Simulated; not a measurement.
# GdNbO3: what a guessed cell relaxes into, part 3 of 3

The task: take a trial cell of GdNbO3 to zero force and stress.

DFT PBE, scalar-relativistic, plane waves, PAW.

## 5. Variant: n_extra_bands 32, preconditioner kerker

Input file input.yaml:

```yaml
crystal:
  lattice:
    - [4.0410314306, 0.0, 0.0]
    - [0.0, 4.0410314306, 0.0]
    - [0.0, 0.0, 4.0410314306]
  atoms:
    - { symbol: Gd, position: [0.5, 0.5, 0.5], spin: 7.17 }
    - { symbol: Nb, position: [0.0, 0.0, 0.0], spin: -0.18 }
    - { symbol: O, position: [0.5, 0.0, 0.0] }
    - { symbol: O, position: [0.0, 0.5, 0.0] }
    - { symbol: O, position: [0.0, 0.0, 0.5] }
basis:
  ecutwfc: 420
kpoints:
  mp_grid: { grid: [10, 10, 10] }
hamiltonian:
  xc: pbe
scf:
  occupations: { method: gaussian, width: 0.1 }
  n_extra_bands: 32
  mixing: { preconditioner: kerker }
output:
  forces: true
  eigenvalues: true
  stress: true
magnetization:
  spin_polarized: true
```

Started as:

```console
dft run input.yaml --threads 1 --pin off --max-ram 2560MiB --backend cpu --events-out ev --progress --plain --runs-dir out
```

What it wrote:

```text
Warning: RAYON_NUM_THREADS=1 ignored (pool sized by the plan → 1); use --threads N
scf.n_extra_bands = 32 over 25 filled bands (N_el = 49.0): the run solves 57 bands
Engine: dft, x86_64-unknown-linux-gnu
Pseudopotentials: kind: paw
Pseudopotential: Gd, paw, valence charge 18, recommended cutoff 420 eV (normal), Gd.paw
Pseudopotential: Nb, paw, valence charge 13, recommended cutoff 420 eV (normal), Nb.paw
Pseudopotential: O, paw, valence charge 6, recommended cutoff 420 eV (normal), O.paw
Functional definition: PBE
  parameter kappa = 0.804
  parameter beta = 0.06672455060314922
  exchange = pbe_x(kappa = kappa, mu = beta*pi^2/3)
  correlation = pbe_c(beta = beta)
Crystal: 5 atoms, lattice volume = 65.990 Å³
Basis set: ecut = 420 eV, 1309 PW (Γ), exchange–correlation on 60×60×60 points (8 copies of the dense FFT grid, shifted against one another)
Bands: 57, of which v1, the nominal top of the filled ones, is band 25 counted from 1 (24 counted from 0)
Symmetry: 48 space group operations
Space group: Pm-3m (ITA 221), of the structure as read, at distance tolerance 4.0e-5 Å
Magnetic group: BNS 221.92 (UNI 1594), of the structure as read, at distance tolerance 4.0e-5 Å
k-points: 56 of 1000
Non-local potential: Gd, projectors of the file, l = 0: 3, l = 1: 2, l = 2: 2, l = 3: 3
Non-local potential: Nb, projectors of the file, l = 0: 3, l = 1: 2, l = 2: 2, l = 3: 1
Non-local potential: O, projectors of the file, l = 0: 2, l = 1: 2, l = 2: 1
PAW form: soft (Blöchl's): semilocal exchange-correlation on the pseudo side does not see the compensation charge
PAW one-centre angular grid: Gd, 590 points (default); XC on 64 Gauss nodes
PAW one-centre angular grid: Nb, 590 points (default); XC on 64 Gauss nodes
PAW one-centre angular grid: O, 110 points (default); XC on 64 Gauss nodes
Initial density: superposition of atomic densities (chi_scale 0.1, normalization cell, long waves kept (reshape's long-wave potential 0.00 eV rms))
Starting moments: Σ|m| = 7.35 μB on 2 of 5 sites
Initial wavefunctions: pseudopotential atomic-orbital guess
Functional: x = pbe(κ = 0.804, μ = 0.2195149727645171), c = pbe(β = 0.06672455060314922)
spin=Collinear: Kerker preconditioning applied to the charge; magnetization (m = ρ↑ − ρ↓) channel mixes plain (no charge-response kernel on spin).
SCF iter   1: F=—  HF=-15593.277235 eV  |F-HF|=—  |Δ(HF+E_count)|=         —  Δρ=4.98e-2 (↑4.66e-2 ↓4.98e-2)  dr2=9.12e0  dr2_m=1.97e-2  M=6.789 μB ∫|m|=6.956 μB  β_m=0.30  ethr=3.10e-3  ⟨swp⟩=5.3  Hψ=27863  notcnv=0  defer=1290
Mixer restart at iter 1: flushing history
SCF iter   2: F=—  HF=-15592.757778 eV  |F-HF|=—  |Δ(HF+E_count)|=   5.19e-1  Δρ=3.01e-2 (↑2.53e-2 ↓3.01e-2)  dr2=3.33e0  dr2_m=1.37e-2  M=6.713 μB ∫|m|=6.880 μB  β_m=0.43  ethr=3.10e-3  ⟨swp⟩=2.1  Hψ=10827  notcnv=0  defer=2319
SCF iter   3: F=—  HF=-15592.436551 eV  |F-HF|=—  |Δ(HF+E_count)|=   3.21e-1  Δρ=1.64e-2 (↑1.11e-2 ↓1.64e-2)  dr2=8.33e-1  dr2_m=9.23e-3  M=6.591 μB ∫|m|=6.725 μB  β_m=0.55  ethr=3.10e-3  ⟨swp⟩=2.0  Hψ=8149  notcnv=0  defer=2346
SCF iter   4: F=—  HF=-15592.205749 eV  |F-HF|=—  |Δ(HF+E_count)|=   2.31e-1  Δρ=5.02e-3 (↑4.08e-3 ↓5.02e-3)  dr2=3.73e-2  dr2_m=1.42e-3  M=6.477 μB ∫|m|=6.590 μB  β_m=0.77  ethr=1.70e-3  ⟨swp⟩=2.5  Hψ=10603  notcnv=0  defer=2346
SCF iter   5: F=—  HF=-15592.311562 eV  |F-HF|=—  |Δ(HF+E_count)|=   1.06e-1  Δρ=3.97e-3 (↑2.83e-3 ↓3.97e-3)  dr2=2.50e-2  dr2_m=2.28e-3  M=6.501 μB ∫|m|=6.628 μB  β_m=0.89  ethr=7.62e-5  ⟨swp⟩=2.0  Hψ=10908  notcnv=0  defer=2370
SCF iter   6: F=—  HF=-15592.326841 eV  |F-HF|=—  |Δ(HF+E_count)|=   1.53e-2  Δρ=2.49e-3 (↑1.29e-3 ↓2.49e-3)  dr2=5.15e-3  dr2_m=5.09e-4  M=6.557 μB ∫|m|=6.671 μB  β_m=0.94  ethr=5.10e-5  ⟨swp⟩=2.3  Hψ=8931  notcnv=0  defer=2383
SCF iter   7: F=—  HF=-15592.330454 eV  |F-HF|=—  |Δ(HF+E_count)|=   3.61e-3  Δρ=6.92e-4 (↑4.17e-4 ↓6.92e-4)  dr2=2.73e-4  dr2_m=1.27e-4  M=6.589 μB ∫|m|=6.686 μB  β_m=0.97  ethr=1.05e-5  ⟨swp⟩=2.0  Hψ=9884  notcnv=0  defer=2386
SCF iter   8: F=—  HF=-15592.330925 eV  |F-HF|=—  |Δ(HF+E_count)|=   4.71e-4  Δρ=1.93e-4 (↑1.86e-4 ↓1.93e-4)  dr2=6.98e-5  dr2_m=4.27e-6  M=6.608 μB ∫|m|=6.696 μB  β_m=0.99  ethr=5.58e-7  ⟨swp⟩=2.0  Hψ=9136  notcnv=0  defer=2373
SCF iter   9: F=—  HF=-15592.332344 eV  |F-HF|=—  |Δ(HF+E_count)|=   1.42e-3  Δρ=8.05e-5 (↑5.77e-5 ↓8.05e-5)  dr2=7.95e-6  dr2_m=1.51e-6  M=6.609 μB ∫|m|=6.697 μB  β_m=0.99  ethr=1.43e-7  ⟨swp⟩=2.0  Hψ=8891  notcnv=0  defer=2373
SCF iter  10: F=—  HF=-15592.332351 eV  |F-HF|=—  |Δ(HF+E_count)|=   6.90e-6  Δρ=1.26e-5 (↑1.19e-5 ↓1.26e-5)  dr2=4.35e-7  dr2_m=4.20e-8  M=6.611 μB ∫|m|=6.698 μB  β_m=1.00  ethr=1.62e-8  ⟨swp⟩=2.0  Hψ=9044  notcnv=0  defer=2373
SCF iter  11: F=—  HF=-15592.332351 eV  |F-HF|=—  |Δ(HF+E_count)|=   2.98e-7  Δρ=8.85e-6 (↑6.06e-6 ↓8.85e-6)  dr2=1.28e-7  dr2_m=4.91e-9  M=6.612 μB ∫|m|=6.699 μB  β_m=1.00  ethr=8.88e-10  ⟨swp⟩=2.4  Hψ=7137  notcnv=0  defer=2373
SCF iter  12: F=—  HF=-15592.332351 eV  |F-HF|=—  |Δ(HF+E_count)|=   1.06e-7  Δρ=4.12e-6 (↑4.12e-6 ↓3.56e-6)  dr2=5.58e-8  dr2_m=9.13e-10  M=6.612 μB ∫|m|=6.699 μB  β_m=0.90  ethr=2.62e-10  ⟨swp⟩=2.0  Hψ=9176  notcnv=0  defer=2373
SCF iter  13: F=-15592.332351 eV  HF=-15592.332351 eV  |F-HF|=2.53e-8  |Δ(HF+E_count)|=  9.46e-11  Δρ=6.21e-6 (↑1.55e-6 ↓6.21e-6)  dr2=3.05e-8  dr2_m=6.24e-9  M=6.612 μB ∫|m|=6.699 μB  ethr=1.14e-10  ⟨swp⟩=10.6  Hψ=41609  notcnv=0
SCF 1 converged in 13 iterations: F = -15592.332351 eV  dr2 = 3.05e-8
SCF converged after 13 iterations
Magnetization: 6.6120 μB (27.8060 up, 21.1940 down)
Absolute magnetization: 6.6987 μB (∫|ρ↑−ρ↓|, with the PAW one-centre terms)
Spin contamination: 0.1180 ħ² per cell (⟨S²⟩ above its minimum at these occupations)
Per-site moments (μB) at R_I (Å): [(6.539348583701418, 1.1786943001206598), (-0.0005661626570497615, 0.83346273256125), (-0.012783229144764237, 0.83346273256125), (-0.012783229144764145, 0.83346273256125), (-0.01278322914476467, 0.83346273256125)]
Free energy (F): -15592.332351 eV
Harris-Foulkes:  -15592.332351 eV  (|F-HF|=2.53e-8)
Internal energy: -15592.307168 eV  (E = F + TS)
E sigma→0 (E₀):  -15592.319760 eV
Entropy (-TS):   -0.025183 eV (-5.037 meV/atom)
Fermi energy:    15.782478 eV
--- Per-component energies (eV) ---
  E_band       = -33.987809
  E_kinetic    = 1313.369001
  E_local      = -3479.514343  (includes V_loc(G=0)·N_el)
  E_nonlocal   = 574.788929
  E_hartree    = 1316.931431
  E_xc         = -626.020217
  E_vxc        = -743.253244  (∫ρ·V_xc dr)
  E_paw        = -10008.338603  (= ΣΔE_a)
  E_vpaw       = -333.241733  (= ΣTr[D̂ρ^β])
  E_aug_tail   = 0.007285  (compensation charges beyond the density's cutoff)
  E_ewald      = -4683.530651
  E_smearing   = -0.025183  (= −TS)
  E_closure    = 0.000000  (closes the sum)
  Σ components = -15592.332351   (vs F -15592.332351, Δ=0.00e0)
--- Forces (eV/Å), atoms counted from 1 ---
  atom   1  Gd     0.00000000     0.00000000     0.00000000
  atom   2  Nb    -0.00000000     0.00000000     0.00000000
  atom   3  O      0.00000000    -0.00000000     0.00000000
  atom   4  O      0.00000000     0.00000000     0.00000000
  atom   5  O      0.00000000    -0.00000000     0.00000000
  max |Σ_I F_I| component: 3.66e-29 eV/Å
--- Stress (GPa, compression-positive) ---
       -0.006990       0.000000       0.000000
        0.000000      -0.006990       0.000000
        0.000000       0.000000      -0.006990
  P = ⅓ Tr σ = -0.0070 GPa (-0.070 kbar)
--- Band table (eV; the first three rows and the last of 112) ---
  k-point 0 ↑: bands = ["-40.8683", "-30.2687", "-17.1130", "-17.1130", "-17.1130", "-7.8645", "-7.8645", "-7.8645", "-5.4301", "-4.8478", "-4.8478", "9.3211", "9.3211", "9.3211", "10.1380", "10.1380", "10.1380", "11.1641", "11.1641", "11.1641", "11.3331", "11.3331", "11.3331", "11.5850", "11.5850", "11.5850", "11.6290", "14.1293", "14.1293", "14.1293", "15.2720", "15.2720", "15.7317", "18.4706", "18.4706", "18.4706", "18.5756", "18.5756", "26.7720", "26.7720", "26.7720", "27.3370", "30.2468", "30.2468", "30.8247", "32.4795", "32.4795", "32.4795", "35.2500", "35.2500", "35.2500", "35.4210", "35.4210", "35.4210", "39.5628", "39.5628", "39.5628"]
  k-point 1 ↑: bands = ["-40.8681", "-30.2683", "-17.1294", "-17.1124", "-17.1124", "-7.9027", "-7.8633", "-7.8633", "-5.3594", "-4.8449", "-4.7848", "9.1866", "9.2993", "9.2993", "10.0497", "10.0497", "10.0818", "10.8106", "11.1260", "11.1260", "11.3036", "11.3241", "11.3241", "11.5280", "11.5357", "11.5357", "11.6240", "14.1773", "14.4092", "14.4092", "15.4157", "15.4591", "15.9839", "18.3783", "18.5390", "18.5390", "18.5776", "18.9446", "26.1663", "26.7849", "26.7849", "27.7896", "29.7402", "30.2333", "30.9461", "32.2693", "32.5090", "32.5090", "34.2336", "34.2336", "35.2148", "35.6679", "35.7750", "35.7750", "39.4529", "39.4529", "39.6675"]
  k-point 2 ↑: bands = ["-40.8676", "-30.2670", "-17.1716", "-17.1108", "-17.1108", "-7.9968", "-7.8603", "-7.8603", "-5.1887", "-4.8372", "-4.6033", "8.7873", "9.2428", "9.2428", "9.8198", "9.8198", "9.9310", "10.0591", "11.0552", "11.0552", "11.2626", "11.3052", "11.3052", "11.4149", "11.4547", "11.4547", "11.6114", "14.3108", "15.0869", "15.0869", "15.8061", "15.9237", "16.6449", "18.1320", "18.5826", "18.6962", "18.6962", "19.7777", "25.1916", "26.8495", "26.8495", "27.5334", "29.6254", "30.1847", "31.2748", "31.7484", "32.4898", "32.4898", "32.9080", "32.9080", "35.0837", "35.5809", "35.5809", "36.0445", "38.9553", "39.1650", "39.1650"]
  k-point 55 ↓: bands = ["-40.8623", "-27.3235", "-17.2699", "-17.2699", "-17.2699", "-5.8875", "-5.8875", "-5.8875", "-3.9760", "-3.9760", "-3.9760", "7.2702", "7.2702", "7.5846", "7.7770", "7.7770", "7.7770", "11.4547", "11.4547", "11.4547", "15.8719", "15.9796", "15.9796", "15.9796", "16.3402", "16.3402", "16.3402", "17.2961", "17.2961", "17.2961", "18.2273", "18.2273", "18.2273", "19.8268", "19.8427", "19.8427", "23.6695", "23.6695", "24.7886", "24.7886", "24.7886", "27.2496", "28.7644", "28.7644", "28.7644", "29.6048", "29.6048", "29.6048", "33.9656", "33.9656", "33.9656", "38.8507", "38.8508", "38.8508", "38.8512", "38.8512", "38.8512"]
```

Run time: 90 s. Hardware: 1 thread of AMD EPYC (Zen 3), shared host; peak memory 0.63 GiB.

```
    run     ending  energy change  pressure (GPa)  gap (eV)  abs. moment (μB)  force (eV/Å)  cycles     time
 step 4  converged              0             0.0      0.00              6.70          0.00       -  3.4 min
variant  converged   0.0 meV/atom             0.0      0.00              6.70          0.00      13     90 s
```

The changed band count and mixing doesn't alter the result here (within 0.5 meV/atom).

## 6. Outcome

What follows sums up all 3 parts. Changes of volume or cell count from the first structure of part 1.

```
                                                              quantity                                                                      value
                                symmetry at the end (tolerance 0.05 Å)                                                space group Pm-3m (No. 221)
                                                     conventional cell  a = 4.041 Å, b = 4.041 Å, c = 4.041 Å, α = 90.00°, β = 90.00°, γ = 90.00°
                                                                volume                                                              13.20 Å³/atom
energy over the elements (uncorrected; H, N, O, F and Cl as molecules)                                                              -2.58 eV/atom
                                                       gap on the mesh                                                               none (metal)
                                                          total moment                                                               6.61 μB/cell
```

In words: The space group Pm-3m (No. 221) is kept, and the volume per atom grows by 8.3 % from the first guess. A negative formation energy is needed for stability but isn't enough; other structures and compounds were not set against it here. No finished test with a distortion of lower symmetry is shown, so the end may be a saddle point. Spin-orbit coupling is left out for Gd. The open f shell has no Hubbard U here, which places its levels poorly. Other magnetic orders were not searched.
